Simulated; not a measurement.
**C2H4FNSi: a spread of methods and bases**

How do the results and run time of C2H4FNSi respond when the settings are drawn wide?

Computed with an electronic-structure code, Gaussian basis. Level: the settings change from run to run.

### Step 1. The molecule

An earlier PBE0-D4 in a triple-zeta def2 set relaxation fixed the geometry.

SMILES `C[SiH]1N=C1F`, 9 atoms, charge 0, spin multiplicity 1.

Atoms are counted from 1 here; the program's logs count them from 0.

Bond lengths: C1–Si2 1.849 Å, C1–H6 1.091 Å, C1–H7 1.093 Å, C1–H8 1.094 Å, Si2–N3 1.799 Å, Si2–C4 1.768 Å, Si2–H9 1.480 Å, N3–C4 1.262 Å, C4–F5 1.318 Å. Angles: Si2–C1–H6 110.8°, Si2–C1–H7 110.7°, Si2–C1–H8 110.0°, H6–C1–H7 108.8°, H6–C1–H8 108.8°, H7–C1–H8 107.7°, C1–Si2–N3 120.3°, C1–Si2–C4 124.4°, C1–Si2–H9 113.5°, N3–Si2–C4 41.4°, N3–Si2–H9 117.3°, C4–Si2–H9 120.2°, Si2–N3–C4 68.0°, Si2–C4–N3 70.6°, Si2–C4–F5 161.4°, N3–C4–F5 128.0°.

### Step 2. BHLYP/def2-SVPD

in.yaml

```yaml
crystal:
  periodic: [false, false, false]
  atoms:
    - {symbol: C, position_ang: [-1.308535, -0.474719, -0.245279]}
    - {symbol: Si, position_ang: [0.238837, 0.106947, 0.583510]}
    - {symbol: N, position_ang: [1.843518, -0.493201, 0.034616]}
    - {symbol: C, position_ang: [1.660838, 0.717569, -0.271163]}
    - {symbol: F, position_ang: [2.477339, 1.523306, -0.920949]}
    - {symbol: H, position_ang: [-1.136834, -0.647016, -1.308580]}
    - {symbol: H, position_ang: [-2.107510, 0.262345, -0.131652]}
    - {symbol: H, position_ang: [-1.649779, -1.407776, 0.211683]}
    - {symbol: H, position_ang: [0.070726, 0.366245, 2.030615]}
basis:
  gaussian: {orbitals: def2-SVPD}
hamiltonian: {xc: {name: BHLYP}}
```

Launch:

```console
dft run in.yaml --threads 2 --pin off --events-out ev --progress --plain --max-ram 4352MiB
```

Output:

```text
Functional definition: BHLYP
  name "BHLYP"
  cite "Becke, J. Chem. Phys. 98, 1372 (1993) doi:10.1063/1.464304"
  cite "Becke, Phys. Rev. A 38, 3098 (1988) doi:10.1103/PhysRevA.38.3098"
  cite "Lee, Yang & Parr, Phys. Rev. B 37, 785 (1988) doi:10.1103/PhysRevB.37.785"
  parameter a = 0.5
  exchange = (1 - a)*b88_x + a*exact_x
  correlation = lyp_c
1320 factors; their error is unknown
mean field evaluation 1: about -14206.3499 eV, gradient 5.1e1 eV
mean field evaluation 2: about -14204.7228 eV, gradient 5.7e1 eV
mean field evaluation 4: about -14211.8472 eV, gradient 2.7e0 eV
mean field evaluation 8: about -14211.8629 eV, gradient 6.4e-2 eV
mean field evaluation 16: about -14212.0603 eV, gradient 7.0e-5 eV
mean field -14212.06030610 eV, -522.2835829689 hartree, gradient 7.0e-5 eV, S^2 0.000000; 0 other end points of the search recorded, 0 dependent functions left out
reference -14212.06049775 eV, -522.2835900118 hartree; 23, 23 occupied and 116, 116 virtual orbitals, 1320 factors
Total energy: -14212.06049775 eV, -522.2835900118 hartree
```

Wall time 2.7 s (2 threads of Arm Neoverse V1, shared host).

### Step 3. B2GP-PLYP/x2c-TZVPPall

Options: density fitting with cc-pVTZ-jkfit, finite nuclei, high accuracy.

in.yaml: that of step 2 with these lines changed.

```diff
@@ -13,3 +13,4 @@
 basis:
-  gaussian: {orbitals: def2-SVPD}
-hamiltonian: {xc: {name: BHLYP}}
+  gaussian: {orbitals: x2c-TZVPPall, fitting: {mean_field: cc-pVTZ-jkfit}, nuclear_model: gaussian}
+hamiltonian: {xc: {name: B2GP-PLYP}}
+accuracy: high
```

Launched as before.

Output, cut to the lines that bear on the results:

```text
Functional definition: B2GP-PLYP
  name "B2GP-PLYP"
  cite "Karton, Tarnopolsky, Lamère, Schatz & Martin, J. Phys. Chem. A 112, 12868 (2008) doi:10.1021/jp801805p"
  cite "Becke, Phys. Rev. A 38, 3098 (1988) doi:10.1103/PhysRevA.38.3098"
  cite "Lee, Yang & Parr, Phys. Rev. B 37, 785 (1988) doi:10.1103/PhysRevB.37.785"
[...]
557 factors; integrals over basis functions are off by at most 9.9e-1 eV
[...]
mean field -14225.79073009 eV, -522.7881667436 hartree, gradient 1.9e-8 eV, S^2 0.000000; 0 other end points of the search recorded, 0 dependent functions left out
9 core orbitals not correlated: weight in the atoms' cores, before any rotation towards them, 1.000 or more for the frozen orbitals, at most 0.000 for the correlated occupied ones
reference -14225.79075018 eV, -522.7881674817 hartree; 14, 14 occupied and 199, 199 virtual orbitals, 557 factors
second order -27.78290098 eV of doubles, -0.00000000 eV of singles
Total energy: -14235.79259453 eV, -523.1557284822 hartree
Relativity: scalar
```

Run time: 11 s. Hardware: 2 threads of Arm Neoverse V1, shared host.

### Step 4. PBE/cc-pVDZ

Options: charge +1, multiplicity 2, D3(BJ) with three-body dispersion.

in.yaml: that of step 3 with these lines changed.

```diff
@@ -13,4 +13,6 @@
 basis:
-  gaussian: {orbitals: x2c-TZVPPall, fitting: {mean_field: cc-pVTZ-jkfit}, nuclear_model: gaussian}
-hamiltonian: {xc: {name: B2GP-PLYP}}
-accuracy: high
+  gaussian: {orbitals: cc-pVDZ}
+total_charge: 1
+magnetization: {spin_polarized: true, initial_magnetization: 1}
+hamiltonian: {xc: {name: PBE}, dispersion: d3bjatm}
+output: {forces: true}
```

Same command.

Output, cut to the lines that bear on the results:

```text
Functional definition: PBE
  name "PBE"
  cite "Perdew, Burke & Ernzerhof, Phys. Rev. Lett. 77, 3865 (1996) doi:10.1103/PhysRevLett.77.3865"
  parent pbe
[...]
1164 factors; their error is unknown
[...]
mean field -14202.15349786 eV, -521.9195144808 hartree, gradient 8.8e-5 eV, S^2 0.752530; 1 other end points of the search recorded, 0 dependent functions left out
[...]
reference -14202.15352737 eV, -521.9195155653 hartree; 23, 22 occupied and 71, 72 virtual orbitals, 1164 factors
Total energy: -14202.32935883 eV, -521.9259772522 hartree
Atom 0 at    -1.308535    -0.474719    -0.245279 Å, force     0.801158     0.495126    -0.338914 eV/Å
Atom 1 at     0.238837     0.106947     0.583510 Å, force    -4.828915    -1.816628     2.378494 eV/Å
Atom 2 at     1.843518    -0.493201     0.034616 Å, force    -0.197818     0.055348     0.114598 eV/Å
Atom 3 at     1.660838     0.717569    -0.271163 Å, force     5.816400     1.054075    -3.055330 eV/Å
Atom 4 at     2.477339     1.523306    -0.920949 Å, force    -1.394332     0.165690     0.618058 eV/Å
Atom 5 at    -1.136834    -0.647016    -1.308580 Å, force     0.017317    -0.147609    -0.594763 eV/Å
Atom 6 at    -2.107510     0.262345    -0.131652 Å, force    -0.429541     0.423510     0.162164 eV/Å
Atom 7 at    -1.649779    -1.407776     0.211683 Å, force    -0.091341    -0.538928     0.430461 eV/Å
Atom 8 at     0.070726     0.366245     2.030615 Å, force     0.307072     0.309417     0.285232 eV/Å
Dipole moment:    -0.472754    -0.037083     0.188173 e Å
```

Wall time 3.2 s (2 threads of Arm Neoverse V1, shared host).

Largest force 6.654 eV/Å, ⟨S²⟩ 0.753.

### Step 5. r2SCAN50/def2-SVPD

Options: a grid of angular degree 11.

in.yaml: that of step 4 with these lines changed.

```diff
@@ -13,6 +13,4 @@
 basis:
-  gaussian: {orbitals: cc-pVDZ}
-total_charge: 1
-magnetization: {spin_polarized: true, initial_magnetization: 1}
-hamiltonian: {xc: {name: PBE}, dispersion: d3bjatm}
+  gaussian: {orbitals: def2-SVPD, final_grid: {core_spheres: 5, valence_spheres: 4, degree: 11}}
+hamiltonian: {xc: {name: r2SCAN50}}
 output: {forces: true}
```

The command is unchanged.

Output, cut to the lines that bear on the results:

```text
Functional definition: r2SCAN50
  name "r2SCAN50"
  cite "Bursch, Neugebauer, Ehlert & Grimme, J. Chem. Phys. 156, 134105 (2022) doi:10.1063/5.0086040"
  cite "Furness, Kaplan, Ning, Perdew & Sun, J. Phys. Chem. Lett. 11, 8208 (2020) doi:10.1021/acs.jpclett.0c02405"
  cite "Furness, Kaplan, Ning, Perdew & Sun, J. Phys. Chem. Lett. 11, 9248 (2020) doi:10.1021/acs.jpclett.0c03077"
  parent r2scan
[...]
1367 factors; integrals over basis functions are off by at most 1.2e-3 eV
[...]
mean field -14209.59324753 eV, -522.1929202387 hartree, gradient 3.6e-5 eV, S^2 0.000000; 0 other end points of the search recorded, 0 dependent functions left out
[...]
reference -14209.59325670 eV, -522.1929205756 hartree; 23, 23 occupied and 116, 116 virtual orbitals, 1367 factors
Total energy: -14209.59325670 eV, -522.1929205756 hartree
Atom 0 at    -1.308535    -0.474719    -0.245279 Å, force     0.149819     0.042699     0.095095 eV/Å
Atom 1 at     0.238837     0.106947     0.583510 Å, force    -0.090913    -0.085587     0.108283 eV/Å
Atom 2 at     1.843518    -0.493201     0.034616 Å, force    -0.158973     0.986023    -0.275272 eV/Å
Atom 3 at     1.660838     0.717569    -0.271163 Å, force     0.432997    -0.568778    -0.069413 eV/Å
Atom 4 at     2.477339     1.523306    -0.920949 Å, force    -0.334617    -0.393223     0.329673 eV/Å
Atom 5 at    -1.136834    -0.647016    -1.308580 Å, force    -0.035325     0.004843     0.000818 eV/Å
Atom 6 at    -2.107510     0.262345    -0.131652 Å, force    -0.001373    -0.019836    -0.046890 eV/Å
Atom 7 at    -1.649779    -1.407776     0.211683 Å, force     0.025320     0.041363     0.005503 eV/Å
Atom 8 at     0.070726     0.366245     2.030615 Å, force     0.013065    -0.007505    -0.147796 eV/Å
Dipole moment:    -0.800546     0.018131     0.167234 e Å
```

Wall time 3.9 s (2 threads of Arm Neoverse V1, shared host).

Largest force 1.036 eV/Å, dipole 3.93 D.

### Step 6. PBE0-DH/aug-pcseg-2

in.yaml: that of step 5 with these lines changed.

```diff
@@ -13,4 +13,4 @@
 basis:
-  gaussian: {orbitals: def2-SVPD, final_grid: {core_spheres: 5, valence_spheres: 4, degree: 11}}
-hamiltonian: {xc: {name: r2SCAN50}}
+  gaussian: {orbitals: aug-pcseg-2}
+hamiltonian: {xc: {name: PBE0-DH}}
 output: {forces: true}
```

The command is unchanged.

Output, cut to the lines that bear on the results:

```text
Functional definition: PBE0-DH
  name "PBE0-DH"
  cite "Brémond & Adamo, J. Chem. Phys. 135, 024106 (2011) doi:10.1063/1.3604569"
  cite "Perdew, Burke & Ernzerhof, Phys. Rev. Lett. 77, 3865 (1996) doi:10.1103/PhysRevLett.77.3865"
[...]
2034 factors; integrals over basis functions are off by at most 8.0e-4 eV
[...]
mean field -14210.80929990 eV, -522.2376093388 hartree, gradient 1.1e-6 eV, S^2 0.000000; 0 other end points of the search recorded, 0 dependent functions left out
9 core orbitals not correlated: weight in the atoms' cores, before any rotation towards them, 1.000 or more for the frozen orbitals, at most 0.000 for the correlated occupied ones
reference -14210.80933211 eV, -522.2376105227 hartree; 14, 14 occupied and 303, 303 virtual orbitals, 2034 factors
second order -29.45873012 eV of doubles, -0.00000000 eV of singles
[...]
Total energy: -14214.49167338 eV, -522.3729340682 hartree
Atom 0 at    -1.308535    -0.474719    -0.245279 Å, force    -0.049306    -0.015257    -0.026012 eV/Å
Atom 1 at     0.238837     0.106947     0.583510 Å, force     0.149695    -0.036151    -0.041175 eV/Å
Atom 2 at     1.843518    -0.493201     0.034616 Å, force    -0.158749     0.213536     0.005464 eV/Å
Atom 3 at     1.660838     0.717569    -0.271163 Å, force     0.058923    -0.022107    -0.026026 eV/Å
Atom 4 at     2.477339     1.523306    -0.920949 Å, force    -0.154503    -0.175514     0.131767 eV/Å
Atom 5 at    -1.136834    -0.647016    -1.308580 Å, force    -0.022148     0.024007     0.151703 eV/Å
Atom 6 at    -2.107510     0.262345    -0.131652 Å, force     0.112358    -0.101267    -0.015121 eV/Å
Atom 7 at    -1.649779    -1.407776     0.211683 Å, force     0.051428     0.131950    -0.061727 eV/Å
Atom 8 at     0.070726     0.366245     2.030615 Å, force     0.012302    -0.019198    -0.118872 eV/Å
Dipole moment:    -0.766093     0.020654     0.151957 e Å
```

It took 67 s on 2 threads of Arm Neoverse V1, shared host; peak memory 1.4 GiB.

Largest force 0.268 eV/Å, dipole 3.75 D.

(Part 1 of 2 ends here.)
